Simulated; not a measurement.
# Ti2Al3Ni: one candidate of a structure search, part 2 of 2

Aim: relax a trial structure of Ti2Al3Ni and see where it ends.

DFT PBE, scalar-relativistic, plane waves, PAW. Earlier steps stand in the parts before.

## (4) Full relaxation

The end of the coarse run is made exact in the group found at a tolerance of 0.06 Å and reduced to its primitive cell. The moments had died out, so spin is switched off.

input.yaml reads:

```yaml
crystal:
  lattice:
    - [2.8392546011, 0.0, 0.0]
    - [0.0, 2.8392546011, 0.0]
    - [0.0, 0.0, 11.041580317]
  atoms:
    - { symbol: Ti, position: [0.5, 0.5, 0.8145164669] }
    - { symbol: Ti, position: [0.5, 0.5, 0.1854835331] }
    - { symbol: Al, position: [0.0, 0.0, 0.3651374882] }
    - { symbol: Al, position: [0.0, 0.0, 0.6348625118] }
    - { symbol: Al, position: [0.0, 0.0, 0.0] }
    - { symbol: Ni, position: [0.5, 0.5, 0.5] }
basis:
  ecutwfc: 420
kpoints:
  mp_grid: { grid: [14, 14, 4] }
hamiltonian:
  xc: pbe
scf:
  occupations: { method: gaussian, width: 0.1 }
output:
  forces: true
  stress: true
  eigenvalues: true
  write_density: true
  write_potential: true
  elf: true
  volumetric_format: npy
relax:
  adjacent_minimum: "off"
  f_tol: 0.01
  max_steps: 80
  cell: { stress_tol: 0.05 }
```

Started as:

```sh
dft run input.yaml --threads 1 --pin off --max-ram 2560MiB --backend cpu --events-out ev --progress --plain --runs-dir out
```

The log of the run:

```text
Warning: RAYON_NUM_THREADS=1 ignored (pool sized by the plan → 1); use --threads N
Engine: dft, x86_64-unknown-linux-gnu
Pseudopotentials: kind: paw
Pseudopotential: Ti, paw, valence charge 12, recommended cutoff 420 eV (normal), Ti.paw
Pseudopotential: Al, paw, valence charge 3, recommended cutoff 420 eV (normal), Al.paw
Pseudopotential: Ni, paw, valence charge 18, recommended cutoff 420 eV (normal), Ni.paw
Functional definition: PBE
  parameter kappa = 0.804
  parameter beta = 0.06672455060314922
  exchange = pbe_x(kappa = kappa, mu = beta*pi^2/3)
  correlation = pbe_c(beta = beta)
Crystal: 6 atoms, lattice volume = 89.010 Å³
Basis set: ecut = 420 eV, 1753 PW (Γ), exchange–correlation on 40×40×150 points (8 copies of the dense FFT grid, shifted against one another)
Bands: 32, of which v1, the nominal top of the filled ones, is band 26 counted from 1 (25 counted from 0)
Symmetry: 16 space group operations
Space group: P4/mmm (ITA 123), of the structure as read, at distance tolerance 4.5e-5 Å
k-points: 108 of 784
Non-local potential: Ti, projectors of the file, l = 0: 3, l = 1: 2, l = 2: 3, l = 3: 1
Non-local potential: Al, projectors of the file, l = 0: 2, l = 1: 2, l = 2: 1
Non-local potential: Ni, projectors of the file, l = 0: 3, l = 1: 2, l = 2: 3, l = 3: 1
PAW form: soft (Blöchl's): semilocal exchange-correlation on the pseudo side does not see the compensation charge
PAW one-centre angular grid: Ti, 590 points (default); XC on 64 Gauss nodes
PAW one-centre angular grid: Al, 110 points (default); XC on 64 Gauss nodes
PAW one-centre angular grid: Ni, 590 points (default); XC on 64 Gauss nodes
Initial density: superposition of atomic densities (neutral atoms: chi_scale 0, normalization atom), corrected by the library's trained network
Initial wavefunctions: pseudopotential atomic-orbital guess
Functional: x = pbe(κ = 0.804, μ = 0.2195149727645171), c = pbe(β = 0.06672455060314922)
SCF iter   1: F=—  HF=-12454.595756 eV  |F-HF|=—  |Δ(HF+E_count)|=         —  Δρ=1.02e-2  dr2=3.79e-1  ethr=1.77e-3  ⟨swp⟩=6.5  Hψ=14420  notcnv=0
preconditioner: auto → Kerker (q_TF=auto, 2.486 Å⁻¹)  [metal: Δε(μ)=0.015 eV  Ē_g=4.369 eV  σ=0.100 eV  W_gap=0.08  n_scr=20 (ndim 8)  ℏωp=20.5 eV  f_vac=0.000  D(μ)=3.02/eV (n_scr^D=20)]
SCF iter   2: F=—  HF=-12454.585825 eV  |F-HF|=—  |Δ(HF+E_count)|=   9.93e-3  Δρ=4.86e-3  dr2=1.26e-1  ethr=7.43e-4  ⟨swp⟩=1.0  Hψ=4329  notcnv=0
SCF iter   3: F=—  HF=-12454.580613 eV  |F-HF|=—  |Δ(HF+E_count)|=   5.21e-3  Δρ=7.42e-4  dr2=6.63e-3  ethr=2.47e-4  ⟨swp⟩=1.1  Hψ=3333  notcnv=0  defer=6
SCF iter   4: F=—  HF=-12454.580222 eV  |F-HF|=—  |Δ(HF+E_count)|=   3.91e-4  Δρ=1.98e-4  dr2=2.06e-4  ethr=1.30e-5  ⟨swp⟩=1.2  Hψ=3363  notcnv=0  defer=7
SCF iter   5: F=—  HF=-12454.580199 eV  |F-HF|=—  |Δ(HF+E_count)|=   2.28e-5  Δρ=9.01e-5  dr2=1.28e-5  ethr=4.04e-7  ⟨swp⟩=2.0  Hψ=4420  notcnv=0  defer=7
SCF iter   6: F=—  HF=-12454.580352 eV  |F-HF|=—  |Δ(HF+E_count)|=   1.53e-4  Δρ=1.32e-4  dr2=1.39e-5  ethr=2.50e-8  ⟨swp⟩=2.0  Hψ=6075  notcnv=0  defer=13
SCF iter   7: F=—  HF=-12454.580351 eV  |F-HF|=—  |Δ(HF+E_count)|=   1.04e-6  Δρ=4.33e-5  dr2=1.41e-6  ethr=2.50e-8  ⟨swp⟩=2.0  Hψ=4278  notcnv=0  defer=13
SCF iter   8: F=—  HF=-12454.580351 eV  |F-HF|=—  |Δ(HF+E_count)|=   8.27e-8  Δρ=1.16e-5  dr2=1.37e-7  ethr=2.76e-9  ⟨swp⟩=1.9  Hψ=3533  notcnv=0  defer=13
SCF iter   9: F=-12454.580351 eV  HF=-12454.580351 eV  |F-HF|=2.83e-9  |Δ(HF+E_count)|=   7.01e-9  Δρ=2.04e-6  dr2=2.74e-9  ethr=1.96e-10  ⟨swp⟩=10.4  Hψ=20305  notcnv=0
SCF 1 converged in 9 iterations: F = -12454.580351 eV  dr2 = 2.74e-9
relax step   1: F+E_penalty+E_count = -12454.58035126 eV  Δ(F+E_penalty+E_count) = +0.000e0 eV  max|allowed force component| = 9.999e-2 eV/Å  Δτ_max = 0.0000 Å  P = +0.016 GPa  Ω = 89.010 Å³  (9 SCF iters, dr2 threshold 1.00e-7 eV, accepted)
Crystal: 6 atoms, lattice volume = 88.994 Å³
Initial density: handed on by an earlier stage of this run
Initial wavefunctions: those handed on with the density
iter 1 solved again at ethr=8.27e-5 eV; its pass at ethr=3.10e-3 eV (dr2=4.22e-2 eV) is discarded
SCF iter   1: F=—  HF=-12454.586838 eV  |F-HF|=—  |Δ(HF+E_count)|=         —  Δρ=2.19e-3  dr2=4.28e-2  ethr=8.27e-5  ⟨swp⟩=1.0  Hψ=13921  notcnv=0
preconditioner: auto → Kerker (q_TF=auto, 2.487 Å⁻¹)  [metal: Δε(μ)=0.037 eV  Ē_g=4.445 eV  σ=0.100 eV  W_gap=0.20  n_scr=20 (ndim 8)  ℏωp=20.5 eV  f_vac=0.000  D(μ)=3.29/eV (n_scr^D=28)]
SCF iter   2: F=—  HF=-12454.584229 eV  |F-HF|=—  |Δ(HF+E_count)|=   2.61e-3  Δρ=1.41e-3  dr2=2.06e-2  ethr=8.27e-5  ⟨swp⟩=1.0  Hψ=3456  notcnv=0
SCF iter   3: F=—  HF=-12454.582085 eV  |F-HF|=—  |Δ(HF+E_count)|=   2.14e-3  Δρ=3.12e-4  dr2=2.13e-4  ethr=4.05e-5  ⟨swp⟩=2.0  Hψ=4011  notcnv=0
SCF iter   4: F=—  HF=-12454.582195 eV  |F-HF|=—  |Δ(HF+E_count)|=   1.10e-4  Δρ=3.72e-4  dr2=1.63e-4  ethr=4.17e-7  ⟨swp⟩=2.0  Hψ=4770  notcnv=0
SCF iter   5: F=—  HF=-12454.582184 eV  |F-HF|=—  |Δ(HF+E_count)|=   1.11e-5  Δρ=4.59e-5  dr2=6.60e-6  ethr=3.20e-7  ⟨swp⟩=1.9  Hψ=3690  notcnv=0
SCF iter   6: F=-12454.582182 eV  HF=-12454.582183 eV  |F-HF|=1.99e-7  |Δ(HF+E_count)|=   1.22e-6  Δρ=1.25e-5  dr2=2.15e-7  ethr=1.18e-9  ⟨swp⟩=7.2  Hψ=23835  notcnv=0
SCF 2 converged in 6 iterations: F = -12454.582182 eV  dr2 = 2.15e-7
relax step   2: F+E_penalty+E_count = -12454.58218249 eV  Δ(F+E_penalty+E_count) = -1.831e-3 eV  max|allowed force component| = 2.693e-2 eV/Å  Δτ_max = 0.0224 Å  P = -0.014 GPa  Ω = 88.994 Å³  energy of the carried Pulay correction = +5.030e-6 eV  (6 SCF iters, dr2 threshold 6.00e-7 eV, accepted)
Crystal: 6 atoms, lattice volume = 89.021 Å³
Basis set: ecut = 420 eV, 1745 PW (Γ), exchange–correlation on 40×40×150 points (8 copies of the dense FFT grid, shifted against one another)
iter 1 solved again at ethr=6.66e-6 eV; its pass at ethr=3.10e-3 eV (dr2=3.40e-3 eV) is discarded
SCF iter   1: F=—  HF=-12454.582474 eV  |F-HF|=—  |Δ(HF+E_count)|=         —  Δρ=6.36e-4  dr2=3.40e-3  ethr=6.66e-6  ⟨swp⟩=1.0  Hψ=13455  notcnv=0
preconditioner: auto → Kerker (q_TF=auto, 2.486 Å⁻¹)  [metal: Δε(μ)=0.013 eV  Ē_g=4.457 eV  σ=0.100 eV  W_gap=0.07  n_scr=20 (ndim 8)  ℏωp=20.4 eV  f_vac=0.000  D(μ)=3.23/eV (n_scr^D=28)]
SCF iter   2: F=—  HF=-12454.582339 eV  |F-HF|=—  |Δ(HF+E_count)|=   1.35e-4  Δρ=3.50e-4  dr2=1.51e-3  ethr=6.66e-6  ⟨swp⟩=1.0  Hψ=3456  notcnv=0
SCF iter   3: F=—  HF=-12454.582218 eV  |F-HF|=—  |Δ(HF+E_count)|=   1.21e-4  Δρ=1.61e-4  dr2=6.28e-5  ethr=2.96e-6  ⟨swp⟩=1.6  Hψ=3629  notcnv=0
SCF iter   4: F=—  HF=-12454.582339 eV  |F-HF|=—  |Δ(HF+E_count)|=   1.21e-4  Δρ=7.74e-5  dr2=3.92e-6  ethr=1.23e-7  ⟨swp⟩=2.2  Hψ=4152  notcnv=0
SCF iter   5: F=—  HF=-12454.582337 eV  |F-HF|=—  |Δ(HF+E_count)|=   2.08e-6  Δρ=1.98e-5  dr2=6.31e-7  ethr=7.69e-9  ⟨swp⟩=2.0  Hψ=4567  notcnv=0
SCF iter   6: F=—  HF=-12454.582337 eV  |F-HF|=—  |Δ(HF+E_count)|=   7.13e-8  Δρ=6.40e-6  dr2=8.01e-8  ethr=1.24e-9  ⟨swp⟩=2.0  Hψ=4314  notcnv=0
SCF iter   7: F=-12454.582337 eV  HF=-12454.582337 eV  |F-HF|=1.13e-9  |Δ(HF+E_count)|=   6.59e-9  Δρ=1.12e-6  dr2=9.83e-10  ethr=8.89e-11  ⟨swp⟩=6.2  Hψ=18048  notcnv=0
SCF 3 converged in 7 iterations: F = -12454.582337 eV  dr2 = 9.83e-10
relax step   3: F+E_penalty+E_count = -12454.58233681 eV  Δ(F+E_penalty+E_count) = -1.543e-4 eV  max|allowed force component| = 4.745e-3 eV/Å  Δτ_max = 0.0051 Å  P = -0.038 GPa  Ω = 89.021 Å³  energy of the carried Pulay correction = -3.378e-6 eV  (7 SCF iters, dr2 threshold 4.53e-8 eV, accepted)
[... 11 lines left out ...]
relax step   4: F+E_penalty+E_count = -12454.58235718 eV  Δ(F+E_penalty+E_count) = -2.038e-5 eV  max|allowed force component| = 1.649e-3 eV/Å  Δτ_max = 0.0003 Å  P = +0.041 GPa  Ω = 88.967 Å³  energy of the carried Pulay correction = +1.310e-5 eV  (6 SCF iters, dr2 threshold 9.10e-9 eV, accepted)
[... 10 lines left out ...]
relax step   5: F+E_penalty+E_count = -12454.58235229 eV  Δ(F+E_penalty+E_count) = +4.893e-6 eV  max|allowed force component| = 3.568e-4 eV/Å  Δτ_max = 0.0003 Å  P = -0.002 GPa  Ω = 88.999 Å³  energy of the carried Pulay correction = +3.545e-6 eV  (6 SCF iters, dr2 threshold 6.42e-9 eV, accepted)
Initial wavefunctions: pseudopotential atomic-orbital guess (no wavefunctions were taken with the density)
iter 1 solved again at ethr=8.76e-7 eV; its pass at ethr=3.10e-3 eV (dr2=4.47e-4 eV) is discarded
SCF iter   1: F=—  HF=-12454.582208 eV  |F-HF|=—  |Δ(HF+E_count)|=         —  Δρ=6.35e-5  dr2=8.03e-8  ethr=8.76e-7  ⟨swp⟩=2.3  Hψ=21608  notcnv=0
eigensolver tolerance schedule: the retry pair's looser diagonalisation over-reported the residual by 5565.60 of it (diagonalisation noise at an unbounded share of the residual, at the tolerance the schedule requests for it); recorded, not acted on — ethr = c·dr2/N_el stays at c = 1.0e-1
preconditioner: auto → Kerker (q_TF=auto, 2.487 Å⁻¹)  [metal: Δε(μ)=0.011 eV  Ē_g=4.454 eV  σ=0.100 eV  W_gap=0.06  n_scr=20 (ndim 8)  ℏωp=20.5 eV  f_vac=0.000  D(μ)=3.23/eV (n_scr^D=28)]
SCF iter   2: F=—  HF=-12454.582339 eV  |F-HF|=—  |Δ(HF+E_count)|=   1.32e-4  Δρ=3.22e-5  dr2=2.22e-8  ethr=1.57e-10  ⟨swp⟩=2.4  Hψ=6399  notcnv=0
SCF iter   3: F=—  HF=-12454.582341 eV  |F-HF|=—  |Δ(HF+E_count)|=   1.80e-6  Δρ=3.79e-6  dr2=6.49e-10  ethr=4.35e-11  ⟨swp⟩=1.5  Hψ=3510  notcnv=0
iter 4 did not close the SCF: its close was put off for the readings that it lacked (scf_convergence_deferred on its scf_iter line)
SCF iter   4: F=-12454.582341 eV  HF=-12454.582341 eV  |F-HF|=5.46e-12  |Δ(HF+E_count)|=   2.46e-8  Δρ=2.10e-7  dr2=1.58e-11  ethr=1.27e-12  ⟨swp⟩=2.1  Hψ=4580  notcnv=0
iter 5 did not close the SCF: its close was put off for the readings that it lacked (scf_convergence_deferred on its scf_iter line)
SCF iter   5: F=-12454.582341 eV  HF=-12454.582341 eV  |F-HF|=3.64e-12  |Δ(HF+E_count)|=  1.27e-11  Δρ=7.91e-8  dr2=4.01e-12  ethr=1.00e-12  ⟨swp⟩=1.0  Hψ=3456  notcnv=0
iter 6 did not close the SCF: its close was put off for the readings that it lacked (scf_convergence_deferred on its scf_iter line)
SCF iter   6: F=-12454.582341 eV  HF=-12454.582341 eV  |F-HF|=1.82e-12  |Δ(HF+E_count)|=  3.64e-12  Δρ=2.72e-8  dr2=5.76e-13  ethr=1.00e-12  ⟨swp⟩=1.0  Hψ=3456  notcnv=0
iter 7 did not close the SCF: its close was put off for the readings that it lacked (scf_convergence_deferred on its scf_iter line)
SCF iter   7: F=-12454.582341 eV  HF=-12454.582341 eV  |F-HF|=5.46e-12  |Δ(HF+E_count)|=  3.64e-12  Δρ=1.68e-8  dr2=1.91e-13  ethr=1.00e-12  ⟨swp⟩=1.0  Hψ=3456  notcnv=0
SCF iter   8: F=-12454.582341 eV  HF=-12454.582341 eV  |F-HF|=3.64e-12  |Δ(HF+E_count)|=  1.82e-12  Δρ=3.65e-9  dr2=1.79e-14  ethr=1.00e-12  ⟨swp⟩=3.0  Hψ=12281  notcnv=0
SCF 6 converged in 8 iterations: F = -12454.582341 eV  dr2 = 1.79e-14
relax step   6: F+E_penalty+E_count = -12454.58234123 eV  Δ(F+E_penalty+E_count) = +1.106e-5 eV  max|allowed force component| = 3.733e-4 eV/Å  Δτ_max = 0.0000 Å  P = -0.002 GPa  Ω = 88.999 Å³  stress off target by 2.48e-3 GPa  SCF on the basis re-selected at this cell (its energy is not comparable with the rows above)  (8 SCF iters)
basis re-selected at this cell: Δ(F+E_penalty+E_count) = +1.106e-5 eV, ΔP = -0.000 GPa vs the last step (what re-selecting the basis moved, of the pressure what is left beyond the Pulay correction that the steps carried, after the strain that the cell walked since its last selection, with what the two solves' SCF thresholds leave and, on support functions, any second-order correction that the steps lacked; it is no measure of the basis error at this ecutwfc). This SCF's stress stands 2.48e-3 GPa from its target on what of the cell is left free (relax.cell.stress_tol is 5.00e-2 GPa) and its largest allowed force component is 3.73e-4 eV/Å (relax.f_tol is 1.00e-2 eV/Å): within both
SCF converged after 8 iterations
Free energy (F): -12454.582341 eV
Harris-Foulkes:  -12454.582341 eV  (|F-HF|=3.64e-12)
Internal energy: -12454.566180 eV  (E = F + TS)
E sigma→0 (E₀):  -12454.574260 eV
Entropy (-TS):   -0.016162 eV (-2.694 meV/atom)
Fermi energy:    11.769878 eV
--- Per-component energies (eV) ---
  E_band       = -688.552132
  E_kinetic    = 903.530928
  E_local      = -7832.475054  (includes V_loc(G=0)·N_el)
  E_nonlocal   = 685.866983
  E_hartree    = 3441.842240
  E_xc         = -401.656461
  E_vxc        = -443.714180  (∫ρ·V_xc dr)
  E_paw        = -5131.365199  (= ΣΔE_a)
  E_vpaw       = -885.446028  (= ΣTr[D̂ρ^β])
  E_aug_tail   = 0.000736  (compensation charges beyond the density's cutoff)
  E_ewald      = -4120.310352
  E_smearing   = -0.016162  (= −TS)
  E_closure    = -0.000000  (closes the sum)
  Σ components = -12454.582341   (vs F -12454.582341, Δ=0.00e0)
--- Forces (eV/Å), atoms counted from 1 ---
  atom   1  Ti     0.00000000     0.00000000    -0.00004961
  atom   2  Ti     0.00000000     0.00000000     0.00004961
  atom   3  Al     0.00000000     0.00000000    -0.00037328
  atom   4  Al     0.00000000     0.00000000     0.00037328
  atom   5  Al    -0.00000000     0.00000000     0.00000000
  atom   6  Ni     0.00000000     0.00000000     0.00000000
  max |Σ_I F_I| component: 6.36e-30 eV/Å
--- Stress (GPa, compression-positive) ---
       -0.001141       0.000000       0.000000
        0.000000      -0.001141       0.000000
        0.000000       0.000000      -0.002481
  P = ⅓ Tr σ = -0.0016 GPa (-0.016 kbar)
--- Band table (eV; the first three rows and the last of 108) ---
  k-point 0: bands = ["-91.5183", "-51.9575", "-51.9037", "-51.9037", "-44.8420", "-44.8417", "-21.2650", "-21.2562", "-20.8188", "-20.8188", "-20.8185", "-20.8185", "1.5978", "3.3613", "3.7275", "6.9383", "7.6467", "8.8017", "9.3402", "9.9238", "9.9238", "10.3892", "10.9713", "11.0543", "11.5698", "12.0434", "13.3659", "13.5637", "13.5637", "13.7719", "13.7719", "15.0072"]
  k-point 1: bands = ["-91.5183", "-51.9575", "-51.9037", "-51.9037", "-44.8420", "-44.8417", "-21.2650", "-21.2562", "-20.8188", "-20.8188", "-20.8185", "-20.8185", "1.6143", "3.1211", "4.0685", "6.4470", "8.1398", "8.8018", "9.3324", "9.9238", "9.9238", "10.3892", "10.9680", "11.0576", "11.3058", "12.1841", "13.3318", "13.5738", "13.5738", "13.7603", "13.7603", "15.0072"]
  k-point 2: bands = ["-91.5183", "-51.9575", "-51.9037", "-51.9037", "-44.8420", "-44.8417", "-21.2650", "-21.2562", "-20.8188", "-20.8188", "-20.8185", "-20.8185", "1.6319", "2.9834", "4.3386", "6.0899", "8.4911", "8.8018", "9.3178", "9.9237", "9.9237", "10.3892", "10.9649", "11.0608", "11.0770", "12.2717", "13.2987", "13.5853", "13.5853", "13.7473", "13.7473", "15.0071"]
  k-point 107: bands = ["-91.5149", "-51.9529", "-51.9278", "-51.9278", "-44.7361", "-44.7358", "-21.2042", "-21.2042", "-21.2035", "-21.2035", "-21.1556", "-21.1501", "7.1018", "8.3138", "8.3138", "8.6677", "9.0957", "9.4783", "9.5442", "9.5442", "9.9261", "9.9261", "10.8861", "11.5685", "12.0137", "12.0137", "12.3434", "12.3434", "12.7462", "13.7484", "14.2136", "14.5880"]
--- Relaxed structure (5 steps of the walk, 5 accepted, 1 SCFs on fresh bases) ---
  F+E_penalty+E_count = -12454.58234123 eV   max|allowed force component| = 3.733e-4 eV/Å   (the final SCF, on the basis selected at the relaxed cell)
  cell:  # Å, volume = 88.9985 Å³
    - [2.8426134635752285, 0.0, 0.0]
    - [0.0, 2.8426134635752285, 0.0]
    - [0.0, 0.0, 11.014055015078643]
  atoms:
    - { symbol: Ti, position: [0.5, 0.5, 0.8160506754903256] }
    - { symbol: Ti, position: [0.5, 0.5, 0.1839493245096745] }
    - { symbol: Al, position: [5.453959257064482e-36, 8.666716633189511e-37, 0.36534661710234656] }
    - { symbol: Al, position: [-9.053130750592866e-37, 1.9596715954027237e-36, 0.6346533828976535] }
    - { symbol: Al, position: [-5.078585543015511e-37, -1.6008584863853234e-37, 9.000994087004709e-21] }
    - { symbol: Ni, position: [0.5, 0.5, 0.5] }
```

Wall time 3.8 min (1 thread of Intel Xeon at 2.50GHz (Skylake/Cascade Lake), shared host); peak memory 0.57 GiB.

The steps of the relaxation:

```csv
step,E - E(step 1) (eV/cell),largest force component (eV/Å),pressure (GPa),volume (Å³)
1,0.0000,0.1000,0.02,89.01
2,-0.0018,0.0269,-0.01,88.99
3,-0.0020,0.0047,-0.04,89.02
4,-0.0020,0.0016,0.04,88.97
5,-0.0020,0.0004,0.00,89.00
6,-0.0020,0.0004,0.00,89.00
```

Step 1 is the start. Step 6 repeats the geometry before it on a plane-wave basis chosen anew for that cell, so its energy need not be comparable with the rows above.

|  | before | after | change |
| --- | --- | --- | --- |
| a (Å) | 2.839 | 2.843 | +0.1 % |
| b (Å) | 2.839 | 2.843 | +0.1 % |
| c (Å) | 11.042 | 11.014 | -0.2 % |
| volume (Å³/atom) | 14.84 | 14.83 | 0.0 % |
| shortest distance (Å) | 2.500 | 2.498 | -0.1 % |
| space group (0.01 Å) | P4/mmm | P4/mmm | same |

Forces and stress were held to the start's 16 operations: a distortion of lower symmetry was not tested.

Density in a lattice plane of the grid's cell (edges 2.84 and 11.01 Å, at 0.500 of the third edge), which holds Ti and Ni.

Values in e/Å³, 12 rows by 6 columns:
```
 0.20  0.19  0.19  0.22  0.19  0.19
 0.22  0.52  4.97  9.27  4.97  0.52
 0.21  0.24  0.65  1.53  0.65  0.24
 0.21  0.20  0.16  0.15  0.16  0.20
 0.23  0.26  0.40  0.62  0.40  0.26
 0.23  0.54  8.84 51.38  8.84  0.54
 0.23  0.26  0.40  0.62  0.40  0.26
 0.21  0.20  0.16  0.15  0.16  0.20
 0.21  0.24  0.65  1.53  0.65  0.24
 0.22  0.52  4.97  9.27  4.97  0.52
 0.20  0.19  0.19  0.22  0.19  0.19
 0.22  0.19  0.15  0.13  0.15  0.19
```
Columns run along the first of these edges and rows up along the second, over one cell in 6 and 12 even steps from the bottom left corner. Atoms in the plane (fractional): Ti at (0.50, 0.82), Ti at (0.50, 0.18), Ni at (0.50, 0.50).

ELF in the same plane.

Ten even steps from ' ' (0.12) to '@' (0.69):
```
@@##--..--##
##--  ..  --
==..@@**@@..
----@@  @@--
**..::**::..
%%**..  ..**
%%##++==++##
##++::..::++
++::::--::::
--..==@@==..
++::::--::::
##++::..::++
%%##++==++##
%%**..  ..**
**..::**::..
----@@  @@--
==..@@**@@..
##--  ..  --
@@##--..--##
@@%%++==++%%
```
Columns run along the first of these edges and rows up along the second, over one cell in 6 and 20 even steps from the bottom left corner. Atoms in the plane (fractional): Ti at (0.50, 0.82), Ti at (0.50, 0.18), Ni at (0.50, 0.50).

Both are smooth fields of the valence electrons: close to the nuclei they are not physical.

Maxima of ELF outside the ion cores: 0.77 beside Al, off the lines to its neighbours, 1.1 Å from Al; 0.69 on the Al–Al line, 1.3 Å from Al.

## (5) What came out

This closing draws on all 2 parts. Changes of volume or cell count from the first structure of part 1.

```
                              quantity                                                                       value
symmetry at the end (tolerance 0.05 Å)                                                space group P4/mmm (No. 123)
                     conventional cell  a = 2.843 Å, b = 2.843 Å, c = 11.014 Å, α = 90.00°, β = 90.00°, γ = 90.00°
                                volume                                                               14.83 Å³/atom
              energy over the elements                                                               -0.50 eV/atom
                       gap on the mesh                                                                none (metal)
```

What this shows: The symmetry goes from space group Cmmm (No. 65) to space group P4/mmm (No. 123), and the volume per atom grows by 4.2 % from the first guess. It lies below the elements, which doesn't yet make it stable: competing phases were not computed in this session. No finished test with a distortion of lower symmetry is shown, so the end may be a saddle point. A spin-polarised run here lost its starting moments, which speaks against magnetism, though one start doesn't rule it out. Other magnetic orders were not searched.
